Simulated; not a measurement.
# C10H23ClSi: one molecule under many settings

How do the results and run time of C10H23ClSi respond when the settings are drawn wide?

The runs use an electronic-structure code, Gaussian basis; the settings change from run to run.

4 further runs of the same task are left out: 4 that didn't finish.

## (1) The relaxed structure

An earlier PBE-D4/def2-SVP relaxation fixed the geometry.

SMILES `CCCCCCCC[Si](C)(C)Cl`, 35 atoms, charge 0, spin multiplicity 1.

Atoms are counted from 1 here; the program's logs count them from 0.

Bond lengths: C1–C2 1.531 Å, C1–H13 1.111 Å, C1–H14 1.110 Å, C1–H15 1.109 Å, C2–C3 1.538 Å, C2–H16 1.112 Å, C2–H17 1.113 Å, C3–C4 1.537 Å, C3–H18 1.113 Å, C3–H19 1.113 Å, C4–C5 1.533 Å, C4–H20 1.113 Å, C4–H21 1.113 Å, C5–C6 1.533 Å, C5–H22 1.114 Å, C5–H23 1.113 Å, C6–C7 1.536 Å, C6–H24 1.114 Å and more. Angles: C2–C1–H13 111.3°, C2–C1–H14 112.0°, C2–C1–H15 111.4°, H13–C1–H14 107.2°, H13–C1–H15 107.5°, H14–C1–H15 107.2°, C1–C2–C3 114.4°, C1–C2–H16 109.3°, C1–C2–H17 109.4°, C3–C2–H16 108.3°, C3–C2–H17 109.7°, H16–C2–H17 105.3°, C2–C3–C4 115.7°, C2–C3–H18 108.8°, C2–C3–H19 108.7°, C4–C3–H18 108.7°, C4–C3–H19 108.8°, H18–C3–H19 105.7° and more.

As a file:

```xyz
35

C    -4.40521    1.37900    0.51680
C    -3.81271    0.88025   -0.80418
C    -3.53752   -0.63188   -0.84645
C    -2.56156   -1.16193    0.21541
C    -1.15854   -0.54727    0.16039
C    -0.17475   -1.17968    1.15110
C     1.21972   -0.53532    1.17546
C     2.00165   -0.65283   -0.14294
Si    3.76084    0.03299   -0.09896
C     4.61762   -0.19743   -1.75900
C     3.79825    1.83316    0.45243
Cl    4.83075   -1.08516    1.33788
H    -5.33723    0.83135    0.77313
H    -3.70190    1.24528    1.36498
H    -4.65605    2.45825    0.46686
H    -4.50590    1.13306   -1.63582
H    -2.87571    1.43867   -1.02399
H    -4.50394   -1.17507   -0.74596
H    -3.14739   -0.89528   -1.85519
H    -2.98739   -1.01011    1.23279
H    -2.47473   -2.26486    0.09711
H    -1.21494    0.54697    0.35997
H    -0.76502   -0.64312   -0.87683
H    -0.07136   -2.26545    0.92337
H    -0.61125   -1.12795    2.17364
H     1.11563    0.53900    1.45041
H     1.81941   -0.99756    1.98923
H     1.47348   -0.12433   -0.96937
H     2.06720   -1.71883   -0.45787
H     4.62522   -1.26574   -2.05530
H     4.08989    0.37798   -2.54877
H     5.66755    0.15594   -1.71625
H     4.83901    2.21344    0.48734
H     3.22026    2.46586   -0.25398
H     3.35665    1.94859    1.46254
```

## (2) wB97/def2-mTZVP

Set apart from the defaults: density fitting with def2-universal-jkfit, high accuracy.

in.yaml reads:

```yaml
crystal:
  periodic: [false, false, false]
  atoms:
    - {symbol: C, position_ang: [-4.405210, 1.379002, 0.516802]}
    - {symbol: C, position_ang: [-3.812713, 0.880254, -0.804182]}
    - {symbol: C, position_ang: [-3.537520, -0.631884, -0.846454]}
    - {symbol: C, position_ang: [-2.561561, -1.161929, 0.215413]}
    - {symbol: C, position_ang: [-1.158544, -0.547272, 0.160386]}
    - {symbol: C, position_ang: [-0.174750, -1.179676, 1.151100]}
    - {symbol: C, position_ang: [1.219715, -0.535318, 1.175458]}
    - {symbol: C, position_ang: [2.001647, -0.652830, -0.142941]}
    - {symbol: Si, position_ang: [3.760844, 0.032991, -0.098960]}
    - {symbol: C, position_ang: [4.617618, -0.197434, -1.759005]}
    - {symbol: C, position_ang: [3.798251, 1.833165, 0.452427]}
    - {symbol: Cl, position_ang: [4.830746, -1.085162, 1.337879]}
    - {symbol: H, position_ang: [-5.337232, 0.831349, 0.773132]}
    - {symbol: H, position_ang: [-3.701903, 1.245283, 1.364980]}
    - {symbol: H, position_ang: [-4.656053, 2.458247, 0.466862]}
    - {symbol: H, position_ang: [-4.505899, 1.133064, -1.635822]}
    - {symbol: H, position_ang: [-2.875711, 1.438672, -1.023988]}
    - {symbol: H, position_ang: [-4.503944, -1.175068, -0.745960]}
    - {symbol: H, position_ang: [-3.147389, -0.895280, -1.855195]}
    - {symbol: H, position_ang: [-2.987386, -1.010112, 1.232789]}
    - {symbol: H, position_ang: [-2.474726, -2.264859, 0.097113]}
    - {symbol: H, position_ang: [-1.214941, 0.546968, 0.359970]}
    - {symbol: H, position_ang: [-0.765021, -0.643123, -0.876829]}
    - {symbol: H, position_ang: [-0.071361, -2.265452, 0.923368]}
    - {symbol: H, position_ang: [-0.611246, -1.127948, 2.173638]}
    - {symbol: H, position_ang: [1.115626, 0.539003, 1.450411]}
    - {symbol: H, position_ang: [1.819409, -0.997556, 1.989230]}
    - {symbol: H, position_ang: [1.473485, -0.124329, -0.969373]}
    - {symbol: H, position_ang: [2.067197, -1.718833, -0.457865]}
    - {symbol: H, position_ang: [4.625222, -1.265738, -2.055296]}
    - {symbol: H, position_ang: [4.089889, 0.377980, -2.548771]}
    - {symbol: H, position_ang: [5.667554, 0.155943, -1.716248]}
    - {symbol: H, position_ang: [4.839005, 2.213442, 0.487336]}
    - {symbol: H, position_ang: [3.220260, 2.465859, -0.253978]}
    - {symbol: H, position_ang: [3.356653, 1.948593, 1.462540]}
basis:
  gaussian: {orbitals: def2-mTZVP, fitting: {mean_field: def2-universal-jkfit}}
hamiltonian: {xc: {name: wB97}}
accuracy: high
scf: {omitted_lower_state_checks: [starts]}
```

Command:

```
> dft run in.yaml --threads 4 --pin off --events-out ev --progress --plain --max-ram 6963MiB
```

Output:

```text
Functional definition: wB97
  name "wB97"
  cite "Chai & Head-Gordon, J. Chem. Phys. 128, 084106 (2008) doi:10.1063/1.2834918"
  cite "Becke, J. Chem. Phys. 107, 8554 (1997) doi:10.1063/1.475007"
  parameter omega = 0.4/bohr
  parameter cx1 = 1.13116
  parameter cx2 = -2.74915
  parameter cx3 = 12.0900
  parameter cx4 = -5.71642
  parameter css1 = -2.55352
  parameter css2 = 11.8926
  parameter css3 = -26.9452
  parameter css4 = 17.0927
  parameter cos1 = 3.99051
  parameter cos2 = -17.0066
  parameter cos3 = 1.07292
  parameter cos4 = 8.88211
  # The coefficients of nought are those of the uniform gas.
  exchange = spin_sum(e_x_unif_sr(omega)*poly(b97_u_x, 1, cx1, cx2, cx3, cx4)) + exact_x_lr(omega)
  correlation = spin_sum(e_c_pw_same_spin*poly(b97_u_same, 1, css1, css2, css3, css4))
      + integral(e_c_pw_opposite_spin*poly(b97_u_opposite, 1, cos1, cos2, cos3, cos4))
these checks for a lower state are left out or cut short: starts
1420 factors; integrals over basis functions are off by at most 3.6e-1 eV
1420 factors; integrals over basis functions are off by at most 8.5e-7 eV
mean field evaluation 1: about -31139.4762 eV, gradient 6.6e1 eV
mean field evaluation 2: about -31145.7434 eV, gradient 4.3e1 eV
mean field evaluation 4: about -31149.9860 eV, gradient 1.4e0 eV
mean field evaluation 8: about -31149.9965 eV, gradient 2.5e-2 eV
mean field evaluation 16: about -31149.9965 eV, gradient 7.7e-6 eV
mean field -31149.99647018 eV, -1144.7412560532 hartree, gradient 6.6e-8 eV, S^2 0.000000; 0 other end points of the search recorded, 0 dependent functions left out
reference -31149.99646819 eV, -1144.7412559802 hartree; 57, 57 occupied and 246, 246 virtual orbitals, 1420 factors
Total energy: -31149.99646819 eV, -1144.7412559802 hartree
Checks for a lower state left out: starts
```

Run time: 63 s. Hardware: 4 threads of Arm Neoverse V1, shared host; peak memory 2.3 GiB.

## (3) PBE-QIDH/6-31G

Set apart from the defaults: a grid of angular degree 23, high accuracy.

Changes to in.yaml since step 2:

```diff
@@ -39,5 +39,5 @@
 basis:
-  gaussian: {orbitals: def2-mTZVP, fitting: {mean_field: def2-universal-jkfit}}
-hamiltonian: {xc: {name: wB97}}
+  gaussian: {orbitals: 6-31G, final_grid: {core_spheres: 8, valence_spheres: 7, degree: 23}}
+hamiltonian: {xc: {name: PBE-QIDH}}
 accuracy: high
-scf: {omitted_lower_state_checks: [starts]}
+output: {forces: true}
```

Same command.

Output, shortened:

```text
Functional definition: PBE-QIDH
  name "PBE-QIDH"
  cite "Brémond, Sancho-García, Pérez-Jiménez & Adamo, J. Chem. Phys. 141, 031101 (2014) doi:10.1063/1.4890314"
  cite "Perdew, Burke & Ernzerhof, Phys. Rev. Lett. 77, 3865 (1996) doi:10.1103/PhysRevLett.77.3865"
[...]
4578 factors; integrals over basis functions are off by at most 2.3e-8 eV
[...]
mean field -31095.39041353 eV, -1142.7345204847 hartree, gradient 7.0e-8 eV, S^2 0.000000; 0 other end points of the search recorded, 0 dependent functions left out
20 core orbitals not correlated: weight in the atoms' cores, before any rotation towards them, 1.000 or more for the frozen orbitals, at most 0.000 for the correlated occupied ones
reference -31095.39041612 eV, -1142.7345205797 hartree; 37, 37 occupied and 105, 105 virtual orbitals, 4578 factors
second order -31.53235677 eV of doubles, -0.00000000 eV of singles
[...]
Atom 25 at     1.115626     0.539003     1.450411 Å, force     0.026838    -0.506739    -0.162463 eV/Å
Atom 26 at     1.819409    -0.997556     1.989230 Å, force    -0.333689     0.170266    -0.380516 eV/Å
Atom 27 at     1.473485    -0.124329    -0.969373 Å, force     0.213822    -0.247100     0.435198 eV/Å
Atom 28 at     2.067197    -1.718833    -0.457865 Å, force    -0.098979     0.490147     0.190615 eV/Å
Atom 29 at     4.625222    -1.265738    -2.055296 Å, force     0.015442     0.566874     0.133715 eV/Å
Atom 30 at     4.089889     0.377980    -2.548771 Å, force     0.278709    -0.300923     0.420951 eV/Å
Atom 31 at     5.667554     0.155943    -1.716248 Å, force    -0.548102    -0.196463    -0.049128 eV/Å
Atom 32 at     4.839005     2.213442     0.487336 Å, force    -0.553610    -0.171256    -0.006032 eV/Å
Atom 33 at     3.220260     2.465859    -0.253978 Å, force     0.307259    -0.336452     0.371451 eV/Å
Atom 34 at     3.356653     1.948593     1.462540 Å, force     0.239840    -0.032186    -0.530012 eV/Å
Dipole moment:    -0.391210     0.349487    -0.457194 e Å
```

Run time: 41 s. Hardware: 4 threads of Arm Neoverse V1, shared host; peak memory 1.5 GiB.

Largest force 1.488 eV/Å, dipole 3.34 D.

## (4) HSE06/6-31G

Set apart from the defaults: D3(BJ) dispersion.

Changes to in.yaml since step 3:

```diff
@@ -39,5 +39,4 @@
 basis:
-  gaussian: {orbitals: 6-31G, final_grid: {core_spheres: 8, valence_spheres: 7, degree: 23}}
-hamiltonian: {xc: {name: PBE-QIDH}}
-accuracy: high
+  gaussian: {orbitals: 6-31G}
+hamiltonian: {xc: {name: HSE06}, dispersion: d3bj}
 output: {forces: true}
```

The command is unchanged.

Output, shortened:

```text
Functional definition: HSE06
  name "HSE06"
  cite "Heyd, Scuseria & Ernzerhof, J. Chem. Phys. 118, 8207 (2003) doi:10.1063/1.1564060"
  cite "Krukau, Vydrov, Izmaylov & Scuseria, J. Chem. Phys. 125, 224106 (2006) doi:10.1063/1.2404663"
  cite "Heyd & Scuseria, J. Chem. Phys. 120, 7274 (2004) doi:10.1063/1.1668634"
  cite "Ernzerhof & Perdew, J. Chem. Phys. 109, 3313 (1998) doi:10.1063/1.476928"
  cite "Perdew, Burke & Ernzerhof, Phys. Rev. Lett. 77, 3865 (1996) doi:10.1103/PhysRevLett.77.3865"
  parent pbe
[...]
  # The whole range is PBE's own exchange, as in plane waves. The composition of these papers is wPBEh.
[...]
2286 factors; integrals over basis functions are off by at most 1.9e-4 eV
240 factors; integrals over basis functions are off by at most 2.1e-7 eV
[...]
Atom 25 at     1.115626     0.539003     1.450411 Å, force     0.024985    -0.386443    -0.131205 eV/Å
Atom 26 at     1.819409    -0.997556     1.989230 Å, force    -0.258410     0.130312    -0.295732 eV/Å
Atom 27 at     1.473485    -0.124329    -0.969373 Å, force     0.175888    -0.193398     0.340462 eV/Å
Atom 28 at     2.067197    -1.718833    -0.457865 Å, force    -0.074427     0.389688     0.151120 eV/Å
Atom 29 at     4.625222    -1.265738    -2.055296 Å, force     0.009025     0.451380     0.111899 eV/Å
Atom 30 at     4.089889     0.377980    -2.548771 Å, force     0.214795    -0.236020     0.341514 eV/Å
Atom 31 at     5.667554     0.155943    -1.716248 Å, force    -0.439793    -0.155731    -0.033593 eV/Å
Atom 32 at     4.839005     2.213442     0.487336 Å, force    -0.441879    -0.141825    -0.007556 eV/Å
Atom 33 at     3.220260     2.465859    -0.253978 Å, force     0.242163    -0.276835     0.290489 eV/Å
Atom 34 at     3.356653     1.948593     1.462540 Å, force     0.186807    -0.031553    -0.424440 eV/Å
Dipole moment:    -0.380003     0.342812    -0.446173 e Å
```

It took 9 s on 4 threads of Arm Neoverse V1, shared host.

Largest force 1.428 eV/Å, dipole 3.26 D.

## (5) r2SCANh/6-31++G**

This run has coordinates scaled by 1.25.

in.yaml reads:

```yaml
crystal:
  periodic: [false, false, false]
  atoms:
    - {symbol: C, position_ang: [-5.506512, 1.723753, 0.646002]}
    - {symbol: C, position_ang: [-4.765891, 1.100317, -1.005227]}
    - {symbol: C, position_ang: [-4.421900, -0.789855, -1.058067]}
    - {symbol: C, position_ang: [-3.201951, -1.452412, 0.269266]}
    - {symbol: C, position_ang: [-1.448180, -0.684090, 0.200483]}
    - {symbol: C, position_ang: [-0.218437, -1.474595, 1.438875]}
    - {symbol: C, position_ang: [1.524643, -0.669147, 1.469323]}
    - {symbol: C, position_ang: [2.502058, -0.816037, -0.178676]}
    - {symbol: Si, position_ang: [4.701055, 0.041239, -0.123700]}
    - {symbol: C, position_ang: [5.772023, -0.246793, -2.198756]}
    - {symbol: C, position_ang: [4.747814, 2.291456, 0.565534]}
    - {symbol: Cl, position_ang: [6.038432, -1.356453, 1.672349]}
    - {symbol: H, position_ang: [-6.671540, 1.039187, 0.966415]}
    - {symbol: H, position_ang: [-4.627379, 1.556603, 1.706225]}
    - {symbol: H, position_ang: [-5.820067, 3.072808, 0.583578]}
    - {symbol: H, position_ang: [-5.632374, 1.416329, -2.044778]}
    - {symbol: H, position_ang: [-3.594638, 1.798340, -1.279985]}
    - {symbol: H, position_ang: [-5.629930, -1.468835, -0.932450]}
    - {symbol: H, position_ang: [-3.934237, -1.119100, -2.318994]}
    - {symbol: H, position_ang: [-3.734232, -1.262640, 1.540987]}
    - {symbol: H, position_ang: [-3.093408, -2.831074, 0.121391]}
    - {symbol: H, position_ang: [-1.518676, 0.683710, 0.449962]}
    - {symbol: H, position_ang: [-0.956276, -0.803904, -1.096037]}
    - {symbol: H, position_ang: [-0.089201, -2.831815, 1.154210]}
    - {symbol: H, position_ang: [-0.764057, -1.409936, 2.717048]}
    - {symbol: H, position_ang: [1.394532, 0.673754, 1.813014]}
    - {symbol: H, position_ang: [2.274261, -1.246945, 2.486538]}
    - {symbol: H, position_ang: [1.841856, -0.155411, -1.211717]}
    - {symbol: H, position_ang: [2.583996, -2.148541, -0.572331]}
    - {symbol: H, position_ang: [5.781528, -1.582172, -2.569120]}
    - {symbol: H, position_ang: [5.112362, 0.472475, -3.185963]}
    - {symbol: H, position_ang: [7.084443, 0.194929, -2.145310]}
    - {symbol: H, position_ang: [6.048756, 2.766802, 0.609170]}
    - {symbol: H, position_ang: [4.025325, 3.082324, -0.317472]}
    - {symbol: H, position_ang: [4.195816, 2.435741, 1.828175]}
basis:
  gaussian: {orbitals: "6-31++G**"}
hamiltonian: {xc: {name: r2SCANh}}
scf: {omitted_lower_state_checks: [starts]}
```

Launched as before.

Output, shortened:

```text
Functional definition: r2SCANh
  name "r2SCANh"
  cite "Bursch, Neugebauer, Ehlert & Grimme, J. Chem. Phys. 156, 134105 (2022) doi:10.1063/5.0086040"
  cite "Furness, Kaplan, Ning, Perdew & Sun, J. Phys. Chem. Lett. 11, 8208 (2020) doi:10.1021/acs.jpclett.0c02405"
  cite "Furness, Kaplan, Ning, Perdew & Sun, J. Phys. Chem. Lett. 11, 9248 (2020) doi:10.1021/acs.jpclett.0c03077"
  parent r2scan
[...]
3845 factors; their error is unknown
[...]
mean field -31106.00553097 eV, -1143.1246188552 hartree, gradient 5.8e-5 eV, S^2 0.000000; 0 other end points of the search recorded, 0 dependent functions left out
reference -31106.00560022 eV, -1143.1246214001 hartree; 57, 57 occupied and 317, 317 virtual orbitals, 3845 factors
Total energy: -31106.00560022 eV, -1143.1246214001 hartree
Checks for a lower state left out: starts
```

Wall time 27 s (4 threads of Arm Neoverse V1, shared host); peak memory 1.9 GiB.

## (6) All runs side by side

| level | charge | multiplicity | geometry | functions | energy (eV) | time |
| --- | --- | --- | --- | --- | --- | --- |
| wB97/def2-mTZVP | 0 | 1 | relaxed | 303 | -31149.996 | 63 s |
| PBE-QIDH/6-31G | 0 | 1 | relaxed | 162 | -31105.901 | 41 s |
| HSE06/6-31G | 0 | 1 | relaxed | 162 | -31122.966 | 9 s |
| r2SCANh/6-31++G** | 0 | 1 | scaled | 374 | -31106.006 | 27 s |

## (7) Summary of results

| quantity | value |
| --- | --- |
| runs | 4 |
| quickest | HSE06/6-31G, 9 s |
| slowest | wB97/def2-mTZVP, 63 s |
| spread of total energies, same state and geometry | 44.1 eV |
| dipole, same state and geometry | 3.26 to 3.34 D |

What this shows: wB97/def2-mTZVP took 7 times as long as HSE06/6-31G. The jobs differ in tasks and options as well as level. The totals spread over 44 eV; they can't be compared across methods or bases. At the PBE-D4/def2-SVP geometry and in the same state, runs without warnings or point charges leave forces up to 1.49 eV/Å (PBE-QIDH/6-31G).
